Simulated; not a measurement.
The system is BeCr3.

```xyz
4
Lattice="3.5112 0.0000 0.0000 0.0000 3.5112 0.0000 0.0000 0.0000 3.5112" Properties=species:S:1:pos:R:3 pbc="T T T"
Cr    1.7556    1.7556    0.0000
Cr    1.7556    0.0000    1.7556
Cr    0.0000    1.7556    1.7556
Be    0.0000    0.0000    0.0000
```

The cell comes from a database or a generator and needn't be the stable form of this composition.

Base run:

| Quantity | Value |
| --- | --- |
| Program | unnamed code |
| Functional | PBE |
| Potentials or basis | built-in PAW |
| Cutoff | 420 eV (not typed: the program's choice for these potentials) |
| k mesh | 6 × 6 × 6 |
| Occupations | fermi-dirac, width 0.05 eV |
| Spin | collinear spin, ferromagnetic start |
| Starting moments | [4.5, 4.5, 4.5, 0.0] μB |
| Fixed moment | 13.5 μB |

Its results: pressure 88.8 GPa; site moments Cr +3.68; Be +0.29 μB.

Task: The run is repeated on the same cell with these changes: fixed moment from 13.5 μB to 11.2 μB; moments at the start from [4.5, 4.5, 4.5, 0.0] to [3.73, 3.73, 3.73, 0.0]. What comes out?

Result: Pressure 63.4 GPa; site moments Cr +3.19; Be +0.08 μB.

Caveats: the pressure on the cell as given is tens of GPa; the total moment is fixed, so each spin has its own Fermi level; the thresholds are loose for stress.

Run times: of two timed runs behind this (PBE single point; inputs of 4 atoms), the shorter took 2.1 s of wall time and the longer 3.2 s, on 2 threads of Intel Xeon Platinum 8259CL (Skylake/Cascade Lake). Launch command: `dft run input.yaml --threads 2 --pin off --max-ram 5632MiB --backend cpu --events-out ev --progress --plain --runs-dir out`. The hosts were shared with other jobs. The program was a development build.
